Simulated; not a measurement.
# EuAg4Sb2 (R-3m): electronic structure

What is the electronic structure of EuAg4Sb2 (R-3m) at the cell found before?

Program: an electronic-structure code. Level of theory: DFT PBE+U (U_eff = 6 eV on Eu 4f), scalar-relativistic, plane waves, PAW. These are calculated values, not measurements.

**What was measured.**

The cell at room temperature, in the hexagonal setting, has a = 4.7189 ± 0.0003 Å and c = 24.661 ± 0.003 Å, from Rietveld refinement of powder X-ray data on crushed flux-grown crystals [1]. Thermal expansion and zero-point motion make these lengths larger than those of a static lattice, by a rough few tenths of a per cent.

In zero field, single crystals order antiferromagnetically at 10.5 K and pass at 7.5 K into a second antiferromagnetic state; long-pulse heat capacity measurements show the lower transition to be first-order [1]. Above the ordering temperature, the source infers that ferromagnetic exchange dominates [1].

Curie-Weiss fits between 20 and 300 K, in 0.1 T, give effective moments per Eu of 7.86 ± 0.01 μB for field along c and 7.91 ± 0.01 μB for field in the ab plane [1]. At 2 K the magnetisation saturates at 6.9 μB per Eu for field along c, which the source compares with the 7 μB of Eu²⁺ [1]. Both the effective moments and the c-axis saturation fit a half-filled 4f shell.

Shubnikov-de Haas oscillations were recorded with a proximity detector oscillator in pulsed fields of 12–60 T along c. Two small orbits have frequencies of 160 and 193 T, with cyclotron masses of 0.16 ± 0.01 and 0.19 ± 0.01 mₑ; three larger ones, at 1120, 1273 and 1460 T, have masses of 0.67 ± 0.05, 0.68 ± 0.05 and 0.64 ± 0.04 mₑ [1]. Since the magnetisation along c at 2 K is already saturated below 4 T, these orbits probably belong to the field-polarised state, and a calculation with parallel Eu moments is the closer counterpart. The masses include electron-phonon enhancement, which raises them above the bare band masses.

Three values are less secure. A further frequency of 22 T [1] would complete only about one and a half periods in the field window, too few to fix an orbit area well. A combined Debye and Einstein fit to the heat capacity above the magnetic order gives a Debye temperature of 208 K, beside an Einstein temperature of 50 K, and a Sommerfeld coefficient of 22.3 mJ/mol K² [1]. In that range the lattice term far outweighs the electronic one, so the coefficient is a weak test of the density of states, and the Debye temperature is a parameter of the fit rather than a low-temperature elastic limit.

Sources

[1] "Large magnetoresistance and first-order phase transition in antiferromagnetic single-crystalline EuAg$_4$Sb$_2$" (2024, arXiv:2406.18252)

The values used for the comparison:

“Large magnetoresistance and first-order phase transition in antiferromagnetic single-crystalline EuAg4Sb2”, 2024, arxiv:2406.18252 reports, for a bulk crystal of EuAg4Sb2 at 300 K: lattice constant a 4.7189 ± 0.0003 Å; lattice constant c 24.661 ± 0.003 Å.

The runs below are set against these values where they give the same quantity.

## (1) Starting point

Symmetry: R-3m, No. 166, trigonal system. The conventional cell has a = 4.771 Å, b = 4.771 Å, c = 25.015 Å, α = 90.00°, β = 90.00°, γ = 120.00°. Eu (site symmetry -3m) has 6 Sb at 3.35 Å and 8 Ag at 3.57 to 3.73 Å as nearest neighbours. Ag (site symmetry 3m) has 4 Sb at 2.86 to 3.22 Å and 6 Ag at 2.95 to 3.00 Å as nearest neighbours. Around Ag (site symmetry 3m) lie 3 Sb at 2.82 Å and 3 Ag at 2.95 Å. Around Sb (site symmetry 3m) lie 7 Ag at 2.82 to 3.22 Å.

Structure file:

```cif
data_structure
_symmetry_space_group_name_H-M 'P 1'
_symmetry_Int_Tables_number 1
_cell_length_a 8.7812
_cell_length_b 8.7812
_cell_length_c 8.2651
_cell_angle_alpha 99.004
_cell_angle_beta 99.004
_cell_angle_gamma 31.527
_cell_volume 328.81
loop_
_atom_site_label
_atom_site_type_symbol
_atom_site_fract_x
_atom_site_fract_y
_atom_site_fract_z
_atom_site_occupancy
Eu1 Eu 0.00000 0.00000 0.00000 1
Ag1 Ag 0.21424 0.21424 0.07138 1
Ag2 Ag 0.28576 0.28576 0.42862 1
Ag3 Ag 0.65041 0.65041 0.21692 1
Ag4 Ag 0.84959 0.84959 0.28308 1
Sb1 Sb 0.38564 0.38564 0.12880 1
Sb2 Sb 0.11436 0.11436 0.37120 1
Eu2 Eu 0.50000 0.50000 0.50000 1
Ag5 Ag 0.71424 0.71424 0.57138 1
Ag6 Ag 0.78576 0.78576 0.92862 1
Ag7 Ag 0.15041 0.15041 0.71692 1
Ag8 Ag 0.34959 0.34959 0.78308 1
Sb3 Sb 0.88564 0.88564 0.62880 1
Sb4 Sb 0.61436 0.61436 0.87120 1
```

The moments start at Eu 7.64, -7.64 μB.

## (2) Bands and density of states at the final cell

File input.yaml:

```yaml
crystal:
  lattice:
    - [2.3855185279, 1.3758799522, 8.3381631353]
    - [-2.3855185279, 1.3758799522, 8.3381631353]
    - [0.0, -8.265148052, 0.0016294324]
  atoms:
    - { symbol: Eu, position: [0.0, 0.0, 0.0], spin: 7.64 }
    - { symbol: Ag, position: [0.2142442846, 0.2142442846, 0.0713766994] }
    - { symbol: Ag, position: [1.2857557154, 1.2857557154, 0.4286233011] }
    - { symbol: Ag, position: [0.6504114868, 0.6504114868, 0.2169182975] }
    - { symbol: Ag, position: [0.8495885128, 0.8495885128, 0.2830817025] }
    - { symbol: Sb, position: [0.3856363568, 0.3856363568, 0.1287992237] }
    - { symbol: Sb, position: [1.114363643, 1.114363643, 0.3712007762] }
    - { symbol: Eu, position: [0.5, 0.5, 0.5], spin: -7.64 }
    - { symbol: Ag, position: [0.7142442846, 0.7142442846, 0.5713766989] }
    - { symbol: Ag, position: [1.7857557154, 1.7857557154, 0.9286233006] }
    - { symbol: Ag, position: [1.1504114872, 1.1504114872, 0.7169182975] }
    - { symbol: Ag, position: [1.3495885132, 1.3495885132, 0.7830817025] }
    - { symbol: Sb, position: [0.885636357, 0.885636357, 0.6287992238] }
    - { symbol: Sb, position: [1.6143636432, 1.6143636432, 0.8712007763] }
basis:
  ecutwfc: 420
  ecutrho_ratio: 4
kpoints:
  mp_grid: { grid: [8, 8, 4] }
  band_path:
    path:
      - [[0.0, 0.0, 0.0], [-0.34241941, 0.34241941, 0.0]]
      - [[0.34241941, 0.65758059, -1.0], [0.5, 0.5, -1.0], [0.0, 0.0, 0.0], [0.0, 0.0, -1.0], [-0.1848951, 0.1848951, -1.0]]
      - [[-0.8151049, -0.1848951, 0.0], [-0.5, -0.5, 0.0], [0.0, 0.0, 0.0]]
      - [[-0.5, 0.0, -0.5], [0.0, 0.0, 0.0], [0.0, 0.5, -0.5]]
    npoints: 10
hamiltonian:
  xc: pbe
  hubbard: { sites: [{ species: Eu, l: f, u_eff: 6.0 }] }
scf:
  occupations: { method: gaussian, width: 0.05 }
  lower_state_search: "off"
  n_extra_bands: 73
output:
  forces: true
  stress: true
  eigenvalues: true
  populations: true
  hubbard: { sites: [{ species: Eu, l: f }] }
  dos: { projected: true, de: 0.02, nscf_kmesh: { grid: [12, 12, 6] } }
  bader: false
magnetization:
  spin_polarized: true
checkpoint:
  read: start.run
  write: ck
  compress: false
  write_wavefunctions: false
  write_every: 100000
```

It reads its starting density from start.run, saved by an earlier run on this cell.

The run is started by

```console
$ dft run input.yaml --threads 8 --pin off --max-ram 22528MiB --backend cpu --events-out ev --progress --plain --runs-dir out
```

What it wrote:

```text
Warning: RAYON_NUM_THREADS=8 ignored (pool sized by the plan → 8); use --threads N
Eu: projections on atomic orbitals take those of the free atom [Kr 4d10] 4f7 5s2 5p6 5d0 6s2, of charge +0.00 (hamiltonian.pseudopotentials.projection_atoms); the dataset's partial waves leave at most 1.0e-3 of an orbital's norm unspanned inside its sphere
Ag: projections on atomic orbitals take those of the free atom [Ar 3d10] 4s2 4p6 4d10 5s1, of charge +0.00 (hamiltonian.pseudopotentials.projection_atoms); the dataset's partial waves leave at most 1.2e-5 of an orbital's norm unspanned inside its sphere
Sb: projections on atomic orbitals take those of the free atom [Kr] 4d10 5s2 5p3, of charge +0.00 (hamiltonian.pseudopotentials.projection_atoms); the dataset's partial waves leave at most 3.6e-6 of an orbital's norm unspanned inside its sphere
scf.n_extra_bands = 73 over 123 filled bands (N_el = 246.0): the run solves 196 bands
Engine: dft, aarch64-unknown-linux-gnu
Pseudopotentials: kind: paw
Pseudopotential: Eu, paw, valence charge 17, recommended cutoff 420 eV (normal), Eu.paw
Pseudopotential: Ag, paw, valence charge 19, recommended cutoff 420 eV (normal), Ag.paw
Pseudopotential: Sb, paw, valence charge 15, recommended cutoff 420 eV (normal), Sb.paw
Functional definition: PBE
  parameter kappa = 0.804
  parameter beta = 0.06672455060314922
  exchange = pbe_x(kappa = kappa, mu = beta*pi^2/3)
  correlation = pbe_c(beta = beta)
Crystal: 14 atoms, lattice volume = 328.812 Å³
Basis set: ecut = 420 eV, 6403 PW (Γ), exchange–correlation on 120×120×120 points (8 copies of the dense FFT grid, shifted against one another)
Bands: 196, of which v1, the nominal top of the filled ones, is band 123 counted from 1 (122 counted from 0)
Symmetry: 4 space group operations
Space group: C2/m (ITA 12), of the structure as read, at distance tolerance 6.9e-5 Å
Magnetic group: BNS 12.63 (UNI 70), of the structure as read, at distance tolerance 6.9e-5 Å
k-points: 78 of 256
Non-local potential: Eu, projectors of the file, l = 0: 3, l = 1: 2, l = 2: 2, l = 3: 3
Non-local potential: Ag, projectors of the file, l = 0: 3, l = 1: 2, l = 2: 2, l = 3: 1
Non-local potential: Sb, projectors of the file, l = 0: 2, l = 1: 2, l = 2: 2, l = 3: 2
PAW form: soft (Blöchl's): semilocal exchange-correlation on the pseudo side does not see the compensation charge
PAW one-centre angular grid: Eu, 590 points (default); XC on 64 Gauss nodes
PAW one-centre angular grid: Ag, 590 points (default); XC on 64 Gauss nodes
PAW one-centre angular grid: Sb, 590 points (default); XC on 64 Gauss nodes
Initial density: read from a saved state, or passed on in memory by an earlier SCF of this step, an earlier step, the calling program or the single point that the run made first
Starting moments: Σ|m| = 15.28 μB on 2 of 14 sites; this step starts from the density that it was given
Initial wavefunctions: pseudopotential atomic-orbital guess
Functional: x = pbe(κ = 0.804, μ = 0.2195149727645171), c = pbe(β = 0.06672455060314922)
the translation (0.5, 0.5, 0.5) carries every atom to within crystal.symmetry.tolerance of an atom of its element with the starting moment reversed, but both spin channels are solved: the run starts from a saved state that isn't shown to keep it, or this solve from the single point that its walk made first
iter 1 solved again at ethr=3.45e-8 eV; its pass at ethr=3.10e-3 eV (dr2=8.48e-5 eV) is discarded
SCF iter   1: F=—  HF=-104199.383341 eV  |F-HF|=—  |Δ(HF+E_count)|=         —  Δρ=1.04e-7 (↑1.03e-7 ↓1.04e-7)  dr2=7.42e-11  dr2_m=3.28e-12  M=-0.000 μB ∫|m|=14.372 μB  β_m=0.30  ethr=3.45e-8  ⟨swp⟩=10.6  Hψ=252949  notcnv=0  defer=78
eigensolver tolerance schedule: the retry pair's looser diagonalisation over-reported the residual by 1142107.09 of it (diagonalisation noise at an unbounded share of the residual, at the tolerance the schedule requests for it); recorded, not acted on — ethr = c·dr2/N_el stays at c = 1.0e-1
preconditioner: auto → Kerker (q_TF=auto, 2.599 Å⁻¹)  [metal: Δε(μ)=0.021 eV  Ē_g=13.963 eV  σ=0.050 eV  W_gap=0.23  n_scr=96 (ndim 8)  ℏωp=24.1 eV  f_vac=0.000  D(μ)=1.90/eV (n_scr^D=6)]
spin=Collinear: Kerker preconditioning applied to the charge; magnetization (m = ρ↑ − ρ↓) channel mixes plain (no charge-response kernel on spin).
SCF iter   2: F=-104199.383331 eV  HF=-104199.383331 eV  |F-HF|=2.91e-11  |Δ(HF+E_count)|=   1.02e-5  Δρ=2.42e-8 (↑2.42e-8 ↓2.40e-8)  dr2=6.35e-12  dr2_m=4.47e-13  M=-0.000 μB ∫|m|=14.372 μB  ethr=1.00e-12  ⟨swp⟩=12.4  Hψ=150364  notcnv=0
SCF 1 converged in 2 iterations: F = -104199.383331 eV  dr2 = 6.35e-12
NSCF: frozen V_eff on 94 k-points
the translation (0.5, 0.5, 0.5) carries every atom to within crystal.symmetry.tolerance of an atom of its element with the starting moment reversed, but both spin channels are solved: the SCF whose density it solves on was not solved under it
NSCF: frozen V_eff on 242 k-points
WARN: projection on atomic orbitals: k-points taken up at once cut from 8 to 1, because with 8 the step behind the band solve would hold 19.31 GiB, which leaves less of the 19.20 GiB that the run is held to free than the plan keeps spare. No result changes, only that step's time; the quickstart says how the count is chosen, under Runs that do not fit in memory. More memory leaves room for more at once. The budget is what a run with no `--max-ram-frac` typed is planned for, 0.8 of the host's memory or its container's limit. More memory there lifts it, and so does a share over 0.88 that is typed (of such a share the budget is ten elevenths): it raises the run's memory maximum, which was set by `hard-limit-fraction`, `--max-ram-frac`'s share of the host's memory or its container's limit, at most the whole, as far as the next of its terms, where there is one: `probe`, the memory found free on the host or within its container's limit (plus what this process already holds); `override`, `--max-ram` where it is given. Any share over 0.8 that is typed lifts the line past which a step that moves the results is taken, a check withheld or the run refused, where the run's maximum is over that line (a solve whose refusal would end the run behind finished work has the maximum for that line already, as a rule); one under the present maximum lowers that maximum, and the budget with it
the translation (0.5, 0.5, 0.5) carries every atom to within crystal.symmetry.tolerance of an atom of its element with the starting moment reversed, but both spin channels are solved: the SCF whose density it solves on was not solved under it
SCF converged after 2 iterations
Magnetization: -0.0000 μB (123.0000 up, 123.0000 down)
Absolute magnetization: 14.3781 μB (∫|ρ↑−ρ↓|, with the PAW one-centre terms)
Spin contamination: 7.0304 ħ² per cell (⟨S²⟩ above its minimum at these occupations)
Per-site moments (μB) at R_I (Å): [(6.948207207562202, 1.381745884512315), (-0.0004307613682522916, 1.1790426579651), (0.00043076228745711086, 1.1790426593431942), (0.0007725902659873664, 1.162389933352702), (-0.0007725905838021696, 1.1623899339230694), (-0.005566151176633664, 1.1623899339230694), (0.005566155027741201, 1.162389933352702), (-6.948207220732467, 1.3817458853895563), (0.0004307622874567352, 1.1790426593431929), (-0.0004307613682549685, 1.1790426579651012), (-0.0007725905838023189, 1.1623899339230697), (0.0007725902659876766, 1.1623899333527017), (0.0055661550277405865, 1.1623899333527017), (-0.005566151176633475, 1.1623899339230697)]
Free energy (F): -104199.383331 eV
Harris-Foulkes:  -104199.383331 eV  (|F-HF|=2.91e-11)
Internal energy: -104199.380960 eV  (E = F + TS)
E sigma→0 (E₀):  -104199.382145 eV
Entropy (-TS):   -0.002372 eV (-0.169 meV/atom)
Fermi energy:    13.298279 eV
--- Per-component energies (eV) ---
  E_band       = -2961.734221
  E_kinetic    = 5746.622511
  E_local      = -34133.926691  (includes V_loc(G=0)·N_el)
  E_nonlocal   = 3057.021899
  E_hartree    = 15407.822461
  E_xc         = -2384.167867
  E_vxc        = -2666.305023  (∫ρ·V_xc dr)
  E_hubbard    = 0.191050  (on-site DFT+U / exact-exchange correction)
  E_vhub       = -41.541668  (the Hubbard potential's part of the band-sum identity)
  E_paw        = -62309.754111  (= ΣΔE_a)
  E_vpaw       = -5739.252647  (= ΣTr[D̂ρ^β])
  E_aug_tail   = 0.002515  (compensation charges beyond the density's cutoff)
  E_ewald      = -29583.192726
  E_smearing   = -0.002372  (= −TS)
  E_closure    = -0.000000  (closes the sum)
  Σ components = -104199.383331   (vs F -104199.383331, Δ=0.00e0)
--- Forces (eV/Å), atoms counted from 1 ---
  atom   1  Eu     0.00000000     0.00000000     0.00000000
  atom   2  Ag     0.00000000     0.00025081     0.00147406
  atom   3  Ag     0.00000000    -0.00025081    -0.00147406
  atom   4  Ag     0.00000000     0.00038949    -0.00238994
  atom   5  Ag     0.00000000    -0.00038950     0.00238998
  atom   6  Sb     0.00000000    -0.00008006    -0.00184362
  atom   7  Sb     0.00000000     0.00008006     0.00184361
  atom   8  Eu     0.00000000     0.00000000     0.00000000
  atom   9  Ag     0.00000000     0.00025081     0.00147406
  atom  10  Ag     0.00000000    -0.00025081    -0.00147406
  atom  11  Ag     0.00000000     0.00038950    -0.00238998
  atom  12  Ag     0.00000000    -0.00038949     0.00238994
  atom  13  Sb     0.00000000    -0.00008006    -0.00184361
  atom  14  Sb     0.00000000     0.00008006     0.00184362
  max |Σ_I F_I| component: 4.34e-19 eV/Å
--- Stress (GPa, compression-positive) ---
       -0.003794       0.000000       0.000000
        0.000000      -0.010784      -0.007970
        0.000000      -0.007970      -0.004615
  P = ⅓ Tr σ = -0.0064 GPa (-0.064 kbar)
--- Band table (eV; the first three rows and the last of 156) ---
[... 4 lines left out ...]
Occupation matrices written to <dir>
--- Löwdin populations: 14 sites ---
  site symbol       q [e]    m [muB]
     0     Eu     17.1138     7.1244
     1     Ag     18.6090    -0.0013
     2     Ag     18.6090     0.0013
     3     Ag     18.5658     0.0007
     4     Ag     18.5658    -0.0007
     5     Sb     15.5069    -0.0123
     6     Sb     15.5069     0.0123
     7     Eu     17.1138    -7.1244
     8     Ag     18.6090     0.0013
     9     Ag     18.6090    -0.0013
    10     Ag     18.5658    -0.0007
    11     Ag     18.5658     0.0007
    12     Sb     15.5069     0.0123
    13     Sb     15.5069    -0.0123
  spilling = 0.004251 (of n_electrons = 246.000000)
--- Occupation matrices: 2 shells (run DFT+U table (all-electron-ortho-atomic); ε = 3.01e-6) ---
  Eu0 f_4F: site group C2h (2/m)
  Eu0 f_4F up     Tr n = 6.9777  λ = 0.995 0.995 0.996 0.998 0.998 0.998 0.998  [z(x2-y2) 0.94 Bu(1.00) | xyz 0.93 Au(1.00) | z3 0.58 Bu(1.00) | y(3x2-y2) 0.58 Bu(1.00) | xz2 0.89 Au(1.00) | yz2 0.94 Bu(1.00) | x(x2-3y2) 0.96 Au(1.00)]
  Eu0 f_4F dn     Tr n = 0.0096  λ = 0.001 0.001 0.001 0.001 0.002 0.002 0.002  [y(3x2-y2) 0.62 Bu(1.00) | x(x2-3y2) 1.00 Au(1.00) | xz2 0.98 Au(1.00) | yz2 0.99 Bu(1.00) | z(x2-y2) 0.98 Bu(1.00) | xyz 0.98 Au(1.00) | z3 0.62 Bu(1.00)]
  Eu7 f_4F: site group C2h (2/m)
  Eu7 f_4F up     Tr n = 0.0096  λ = 0.001 0.001 0.001 0.001 0.002 0.002 0.002  [y(3x2-y2) 0.62 Bu(1.00) | x(x2-3y2) 1.00 Au(1.00) | xz2 0.98 Au(1.00) | yz2 0.99 Bu(1.00) | z(x2-y2) 0.98 Bu(1.00) | xyz 0.98 Au(1.00) | z3 0.62 Bu(1.00)]
  Eu7 f_4F dn     Tr n = 6.9777  λ = 0.995 0.995 0.996 0.998 0.998 0.998 0.998  [z(x2-y2) 0.94 Bu(1.00) | xyz 0.93 Au(1.00) | z3 0.58 Bu(1.00) | y(3x2-y2) 0.58 Bu(1.00) | xz2 0.89 Au(1.00) | yz2 0.94 Bu(1.00) | x(x2-3y2) 0.96 Au(1.00)]
  Tr n, λ and their labels are of the run-group-symmetrised matrices; stabiliser: 8 of 16 elements of G0×{1,Θ} (closed), max defect 1.9e-9 at τ = 6.4e-7
```

Wall time 13 min (8 threads of Arm Neoverse V1, shared host); peak memory 19 GiB.

Read off: volume 23.487 Å³/atom, pressure -0.01 GPa, metallic, moments in the atoms' spheres Eu 6.95, -6.95 μB.

Levels next to the Fermi level at the named points, in eV from the Fermi level:

```csv
point,filled,empty
Γ ↑,-0.66 -0.59 -0.58,0.01 0.52 0.52
C ↑,-1.38 -1.30 -0.97,0.18 0.87 1.58
C2 ↑,-1.38 -1.30 -0.97,0.18 0.87 1.58
Y2 ↑,-0.55 -0.53 -0.45,0.32 0.42 0.42
M2 ↑,-0.66 -0.59 -0.58,0.01 0.52 0.52
D ↑,-1.47 -1.43 -0.84,0.15 1.31 1.68
D2 ↑,-1.47 -1.43 -0.84,0.15 1.31 1.68
A ↑,-0.55 -0.53 -0.45,0.32 0.42 0.42
L2 ↑,-1.01 -0.66 -0.47,0.85 1.06 1.10
V2 ↑,-1.01 -0.66 -0.47,0.85 1.06 1.10
Γ ↓,-0.66 -0.59 -0.58,0.01 0.52 0.52
C ↓,-1.38 -1.30 -0.97,0.18 0.87 1.58
C2 ↓,-1.38 -1.30 -0.97,0.18 0.87 1.58
Y2 ↓,-0.55 -0.53 -0.45,0.32 0.42 0.42
M2 ↓,-0.66 -0.59 -0.58,0.01 0.52 0.52
D ↓,-1.47 -1.43 -0.84,0.15 1.31 1.68
D2 ↓,-1.47 -1.43 -0.84,0.15 1.31 1.68
A ↓,-0.55 -0.53 -0.45,0.32 0.42 0.42
L2 ↓,-1.01 -0.66 -0.47,0.85 1.06 1.10
V2 ↓,-1.01 -0.66 -0.47,0.85 1.06 1.10
```

Bands that cross the Fermi level on the path (counted from 0), with the number of crossings: 121 ↑: 8, 122 ↑: 12, 123 ↑: 6, 121 ↓: 8, 122 ↓: 12, 123 ↓: 6.

The density of states, summed over windows 1 eV wide (Fermi level at zero):

```
from  to     up   down  Ag 4d  Sb 5p  Eu 5d  Eu 4f  Ag 5s
  -7  -6   0.00   0.00   0.00   0.00   0.00   0.00   0.00
  -6  -5  15.89  15.89  26.19   2.86   0.29   0.02   1.87
  -5  -4  19.97  19.97  36.95   1.48   0.33   0.05   0.58
  -4  -3   6.95   6.95  10.95   1.40   0.25   0.07   0.79
  -3  -2   9.83   9.83   2.05   2.72   0.55  13.06   0.85
  -2  -1   4.24   4.24   1.38   4.33   0.80   0.71   0.62
  -1   0   2.06   2.06   0.64   2.36   0.56   0.06   0.17
   0   1   1.32   1.32   0.14   0.57   0.84   0.01   0.45
   1   2   3.58   3.58   0.36   1.27   1.60   0.02   2.21
   2   3   3.75   3.75   0.21   1.11   2.41   0.03   1.77
   3   4   4.93   4.93   0.16   1.16   3.84   0.03   1.69
   4   5   4.24   4.24   0.10   0.91   3.21   0.03   1.14
   5   6   4.52   4.52   0.07   1.07   1.94   0.06   0.82
```

The projection uses the shells of the potentials' files: it has no valence p orbitals on Eu, Ag, so such weight is missing from the shares.

How the shells are filled (orbitals counted by the eigenvalues of the occupation matrices):

```csv
shell,channel,electrons,over 0.8,0.2 to 0.8,under 0.2
Eu 4f (atom 1),up,6.98,7,0,0
Eu 4f (atom 1),down,0.01,0,0,7
Eu 4f (atom 8),up,0.01,0,0,7
Eu 4f (atom 8),down,6.98,7,0,0
```

Spin moments on the atoms, as numbers (put along z; the direction is arbitrary without spin–orbit coupling):

```
atom  x (μB)  y (μB)  z (μB)
 Eu1    0.00    0.00    6.95
 Eu8    0.00    0.00   -6.95
```

## (3) What came out

```
                 quantity                value
                 pressure            -0.01 GPa
                      gap         none (metal)
states at the Fermi level  1.9 per eV per cell
  spin moments in spheres    Eu 6.95, -6.95 μB
```

Only this one magnetic order is considered here. It comes out metallic; the largest share of the states at the Fermi level is Sb 5p (37 % of the projected weight, then Eu 5d with 31 %). Measured lattice constant a of EuAg4Sb2: 4.7189 Å (300 K; “Large magnetoresistance and first-order phase transition in antiferromagnetic single-crystalline EuAg4Sb2”, 2024, arxiv:2406.18252). This calculation gives 4.771 Å (+1.1 %). The calculation is for 0 K without zero-point motion. Against the measured lattice constant c of EuAg4Sb2, 24.661 Å (300 K; “Large magnetoresistance and first-order phase transition in antiferromagnetic single-crystalline EuAg4Sb2”, 2024, arxiv:2406.18252), the calculated 25.015 Å is off by +1.4 %. With a Hubbard U or exact exchange the result depends on the state in which the open shell ends, and a lower one can't be excluded. Spin–orbit coupling is left out, though the cell holds Eu; it can open a gap where p bands cross. Spin–orbit coupling is left out, though the cell holds Eu; it splits the 4f levels.
